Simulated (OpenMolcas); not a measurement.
# Ag⁴⁺ among point charges: CASSCF and CASPT2 levels and susceptibility, part 2 of 2

How does a field of 6 point charges split the states of Ag⁴⁺, and what χT follows?

OpenMolcas 26.06; ANO-RCC-VDZP, DKH2, active space 7 electrons in 5 orbitals (4d), orbitals: per spin and parity. Surroundings: 6 point charges of -1.7 e arranged as a tetragonal octahedron (D4h), 2.01 Å from the ion, with the axial distance 2.291 Å. The steps go on from the part before.

## Step 6: CASPT2: IPEA 0.25, imaginary shift 0.1 (closed shells correlated: 4s 4p)

File a.inp:

```
>>> COPY JOB001 $Project.JobIph
&CASPT2
Multistate=10 1 2 3 4 5 6 7 8 9 10
NoMult
Frozen=8 6
IPEA=0.25
Imaginary=0.1
MaxIter=60
WThr=0.0 0.3 0.05
PrWF=0.5
NoMix
>>> COPY JOB002 $Project.JobIph
&CASPT2
Multistate=40 1 2 3 4 5 6 7 8 9 10 11 12 13 14 15 16 17 18 19 20 21 22
23 24 25 26 27 28 29 30 31 32 33 34 35 36 37 38 39 40
NoMult
Frozen=8 6
IPEA=0.25
Imaginary=0.1
MaxIter=60
WThr=0.0 0.3 0.05
PrWF=0.5
NoMix
```

On the command line:

```sh
$ OMP_NUM_THREADS=1 MOLCAS_MEM=1689 MOLCAS_PROJECT=a pymolcas a.inp > a.log
```

The log of the run:

```text
Orbital specifications:
      -----------------------

      Symmetry species                           1   2
                                                ag  au
      Frozen orbitals                            8   6
      Inactive orbitals                          1   3
      Active orbitals                            5   0
      Secondary orbitals                         7  13
      Deleted orbitals                           0   0
      Number of basis functions                 21  22
Type of calculation                        SS-CASPT2
      Fock operator                              state-specific
      IPEA shift                                 0.25
      Real shift                                 0.00
      Imaginary shift                            0.10
      The input orbitals will be transformed to quasi-canonical
Reference energy:       -5318.1807224000
      E2 (Non-variational):      -0.2450683054
      Shift correction:          -0.0000772038
      E2 (Variational):          -0.2451455092
      Total energy:           -5318.4258679092
      Residual norm:              0.0000006413
      Reference weight:           0.95965
      Contributions to the CASPT2 correlation energy
      Active & Virtual Only:         -0.0934452619
      One Inactive Excited:          -0.1105945981
      Two Inactive Excited:          -0.0410284454
Reference energy:       -5318.1748753761
      E2 (Non-variational):      -0.2453718244
      Shift correction:          -0.0000777020
      E2 (Variational):          -0.2454495264
      Total energy:           -5318.4203249025
      Residual norm:              0.0000007180
      Reference weight:           0.95949
      Contributions to the CASPT2 correlation energy
      Active & Virtual Only:         -0.0934852770
      One Inactive Excited:          -0.1109415801
      Two Inactive Excited:          -0.0409449674
::    CASPT2 Root  1     Total energy:  -5318.42586791
::    CASPT2 Root  2     Total energy:  -5318.42032490
::    CASPT2 Root  3     Total energy:  -5318.42032490
::    CASPT2 Root  4     Total energy:  -5318.40681391
::    CASPT2 Root  5     Total energy:  -5318.40393525
::    CASPT2 Root  6     Total energy:  -5318.40393525
::    CASPT2 Root  7     Total energy:  -5318.38372522
::    CASPT2 Root  8     Total energy:  -5318.34931176
::    CASPT2 Root  9     Total energy:  -5318.34931176
::    CASPT2 Root 10     Total energy:  -5318.32435455
Orbital specifications:
      -----------------------

      Symmetry species                           1   2
                                                ag  au
      Frozen orbitals                            8   6
      Inactive orbitals                          1   3
      Active orbitals                            5   0
      Secondary orbitals                         7  13
      Deleted orbitals                           0   0
      Number of basis functions                 21  22
Type of calculation                        SS-CASPT2
      Fock operator                              state-specific
      IPEA shift                                 0.25
      Real shift                                 0.00
      Imaginary shift                            0.10
      The input orbitals will be transformed to quasi-canonical
Reference energy:       -5318.1096097448
      E2 (Non-variational):      -0.2482866814
      Shift correction:          -0.0000760164
      E2 (Variational):          -0.2483626978
      Total energy:           -5318.3579724426
      Residual norm:              0.0000002555
      Reference weight:           0.95960
      Contributions to the CASPT2 correlation energy
      Active & Virtual Only:         -0.0939122448
      One Inactive Excited:          -0.1121007141
      Two Inactive Excited:          -0.0422737225
Reference energy:       -5318.0976574774
      E2 (Non-variational):      -0.2504842717
      Shift correction:          -0.0000792759
      E2 (Variational):          -0.2505635476
      Total energy:           -5318.3482210250
      Residual norm:              0.0000003701
      Reference weight:           0.95859
      Contributions to the CASPT2 correlation energy
      Active & Virtual Only:         -0.0939591651
      One Inactive Excited:          -0.1154678176
      Two Inactive Excited:          -0.0410572890
::    CASPT2 Root  1     Total energy:  -5318.35797244
::    CASPT2 Root  2     Total energy:  -5318.34822102
::    CASPT2 Root  3     Total energy:  -5318.34540449
::    CASPT2 Root  4     Total energy:  -5318.34540449
::    CASPT2 Root  5     Total energy:  -5318.34397225
::    CASPT2 Root  6     Total energy:  -5318.34179277
::    CASPT2 Root  7     Total energy:  -5318.33878687
::    CASPT2 Root  8     Total energy:  -5318.33878687
::    CASPT2 Root  9     Total energy:  -5318.33390012
::    CASPT2 Root 10     Total energy:  -5318.32925764
::    CASPT2 Root 11     Total energy:  -5318.32925763
::    CASPT2 Root 12     Total energy:  -5318.33292261
::    CASPT2 Root 13     Total energy:  -5318.31372984
::    CASPT2 Root 14     Total energy:  -5318.31680983
::    CASPT2 Root 15     Total energy:  -5318.31680983
::    CASPT2 Root 16     Total energy:  -5318.30926348
::    CASPT2 Root 17     Total energy:  -5318.30796426
::    CASPT2 Root 18     Total energy:  -5318.30796426
::    CASPT2 Root 19     Total energy:  -5318.30807830
::    CASPT2 Root 20     Total energy:  -5318.30621445
::    CASPT2 Root 21     Total energy:  -5318.30178671
::    CASPT2 Root 22     Total energy:  -5318.30178671
::    CASPT2 Root 23     Total energy:  -5318.30117862
::    CASPT2 Root 24     Total energy:  -5318.30050843
::    CASPT2 Root 25     Total energy:  -5318.29771694
::    CASPT2 Root 26     Total energy:  -5318.29771694
::    CASPT2 Root 27     Total energy:  -5318.29864301
::    CASPT2 Root 28     Total energy:  -5318.29221247
::    CASPT2 Root 29     Total energy:  -5318.25238711
::    CASPT2 Root 30     Total energy:  -5318.25238711
```

This run took 2.5 s in all on 1 thread of Arm Neoverse V2, shared host.

SS-CASPT2: lowest energy less the reference's lowest, -0.2451 hartree; reference weights 0.955 to 0.960.

Spin-free states, with their symmetry labels:

| state | degeneracy | E (cm-1) | free-ion L (%) |
| --- | --- | --- | --- |
| 4A2 | 1 | 0 | F (97) |
| 4E | 2 | 1217 | F (100) |
| 4B2 | 1 | 4182 | F (100) |
| 4E | 2 | 4814 | F (98) |
| 4B1 | 1 | 9249 | F (100) |
| 2A1 | 1 | 14901 | G (62) |
| 4E | 2 | 16802 | P (98) |
| 2A2 | 1 | 17042 | G (75) |
| 2E | 2 | 17660 | G (76) |
| 2B1 | 1 | 17974 | G (76) |
| 2B2 | 1 | 18452 | G (95) |
| 2E | 2 | 19112 | G (85) |
| 2A1 | 1 | 20185 | G (99) |
| 2A2 | 1 | 20399 | P (78) |
| 2E | 2 | 21204 | H (61) |
| 4A2 | 1 | 22280 | P (97) |
| 2E | 2 | 23935 | H (62) |
| 2A2 | 1 | 24611 | H (79) |
| 2A1 | 1 | 25592 | H (70) |
| 2B2 | 1 | 25852 | H (74) |
| 2E | 2 | 25877 | H (68) |
| 2B1 | 1 | 26261 | H (83) |
| 2E | 2 | 27233 | D (50) |
| 2A1 | 1 | 27366 | D (66) |

With spin-orbit coupling:

| E (cm-1) | Degeneracy | Label | 2S+1 | g |
| --- | --- | --- | --- | --- |
| 0 | 2 | E1/2 | 4 | 1.74 6.35 6.35 |
| 670 | 2 | E3/2 | 4 | 2.49 2.49 3.99 |
| 1960 | 2 | E1/2 | 4 | 1.67 1.67 9.60 |
| 2390 | 2 | E3/2 | 4 | 1.38 1.38 5.40 |
| 3170 | 2 | E1/2 | 4 | 1.21 1.21 5.16 |
| 4670 | 2 | E3/2 | 4 | 1.21 1.21 1.45 |
| 6380 | 2 | E1/2 | 4 | 2.13 2.94 2.94 |
| 7140 | 2 | E1/2 | 4 | 1.60 1.60 5.23 |
| 7210 | 2 | E3/2 | 4 | 1.86 2.72 2.72 |
| 7970 | 2 | E1/2 | 4 | 2.45 2.73 2.73 |
| 8250 | 2 | E3/2 | 4 | 0.05 0.05 1.91 |
| 9350 | 2 | E3/2 | 4 | 1.23 2.61 2.61 |
| 12970 | 2 | E1/2 | 4 | 0.10 0.10 3.15 |
| 12980 | 2 | E3/2 | 4 | 0.91 2.20 2.20 |
| 16630 | 2 | E1/2 | 2 | 1.19 2.44 2.44 |
| 17570 | 2 | E1/2 | 2 | 0.13 1.88 1.88 |
| 17950 | 2 | E3/2 | 4 | 0.10 0.10 3.47 |
| 18170 | 2 | E3/2 | 4 | 1.09 1.09 6.97 |
| 18690 | 2 | E1/2 | 2 | 2.97 3.27 3.27 |
| 18850 | 2 | E3/2 | 2 | 2.21 2.21 3.01 |
| 19490 | 2 | E1/2 | 4 | 1.88 3.65 3.65 |
| 20310 | 2 | E3/2 | 2 | 1.22 3.49 3.49 |
| 21360 | 2 | E1/2 | 2 | 0.88 4.22 4.22 |
| 21780 | 2 | E3/2 | 2 | 0.08 0.08 3.50 |

Powder χT (cm³ K/mol): 2.63 at 2 K, 2.64 at 5 K, 2.67 at 10 K, 2.72 at 20 K, 2.87 at 50 K, 3.12 at 100 K, 3.36 at 150 K, 3.59 at 200 K, 3.79 at 250 K, 3.95 at 300 K.

## Step 7: The methods side by side

A. CASSCF
B. SS-CASPT2, IPEA 0.25, imaginary shift 0.1 (closed shells correlated: 4s 4p)

| method | ground state | first state of that spin (cm-1) | first gap with spin-orbit (cm-1) | χT at 300 K |
| --- | --- | --- | --- | --- |
| A | 4A2 | 4E 1283 | 650.2 | 3.99 |
| B | 4A2 | 4E 1217 | 671.8 | 3.95 |

## Step 8: Results

What follows sums up all 2 parts.

```
                                            quantity                                                                        value
                                              method  SS-CASPT2, IPEA 0.25, imaginary shift 0.1 (closed shells correlated: 4s 4p)
                              spin-free ground state                                              4A2, 1-fold in its orbital part
first state of the same spin within the active space                                                              4E at 1220 cm⁻¹
                                        lowest level                                            2-fold E1/2, g = 1.74, 6.35, 6.35
                                          next level                                                                   671.8 cm⁻¹
                                         χT at 300 K                                                               3.95 cm³ K/mol
                           effective moment at 300 K                                                                      5.62 μB
```

Cost by method:

| method | time of its own steps | time with the reference |
| --- | --- | --- |
| A. CASSCF | 8.6 s | 8.6 s |
| B. SS-CASPT2, IPEA 0.25, imaginary shift 0.1, +4s 4p | 2.5 s | 11 s |

Times are of one thread on a shared host.

**Reading.** The spin-free ground state (4A2) comes to 97 % from free-ion F terms and keeps the highest spin of the shell. χT at 300 K is 3.95, against 1.88 cm³ K/mol for the spin alone, so orbital moment adds to it. An active space of the d shell alone favours high spin; real ions in strong fields can be low spin. The field of point charges can differ much from that of real complexes. With metal d orbitals alone active, the gaps between spin states are rough; where two lie within a few thousand cm-1, their order is open. Point charges carry no covalency, so the field is a model and not that of real ligands.
